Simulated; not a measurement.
**Cr²⁺ in [Ar] 3d4: an all-electron calculation**

Aim: the levels, the sizes of the orbitals and the parts of the energy of the chromium ion Cr2+.

Program: a radial shooting solver on a logarithmic mesh, Libxc functionals. Level of theory: scalar-relativistic Kohn-Sham, PBE, spin-polarised, spherical densities, finite nucleus; open shells are filled with parallel spins first. These are calculated values, not measurements, unless marked.

**1. The atom as given**

- element: chromium (Z = 24)
- charge: +2
- electrons: 22
- configuration: [Ar] 3d4
- nuclear rms radius: 3.6452 fm

Outer shells as boxes (Hund's rule):

Cr²⁺
```
[Ar] core
3d [↑ ][↑ ][↑ ][↑ ][  ]
```

**2. The run**

Input:

```text
Z 24
configuration [Ar] 3d4
relativity scalar-relativistic
functional pbe,pbe
spin polarised
nucleus finite rms 3.6452 fm
c 137.035999084
```

**Question.** What will this run give?

As calculated:

| quantity | value |
| --- | --- |
| total energy | -1049.81936 hartree |
| exchange-correlation share of it | 4.60 % |
| −T/E | 1.0102 |
| highest occupied level | 3d up, -24.157 eV |
| most extended occupied level | 3d up, <r> = 1.21 bohr |
| radius at density 0.001 e/bohr³ | 3.10 bohr |
| maxima of the radial density | 3 |
| ionisation energy, NIST | 30.96 (exp.) eV |

3 principal shells are occupied and 3 maxima appear in the radial density. −T/E is 1.010: with relativity the kinetic term as defined here no longer equals −E. The top level binds by 24.157 eV, 78 % of the NIST ionisation energy of 30.96 eV; the potential of a semilocal functional falls off too fast, so its top eigenvalue is too shallow. Open shells are spherical and high-spin; term and fine-structure splittings are not resolved.

**Sources of the measured values.**

From NIST: ionisation energy of Cr²⁺ 30.959 ± 0.025 eV.

Timing: the run behind this needed 0.19 s on one thread (processor not recorded).
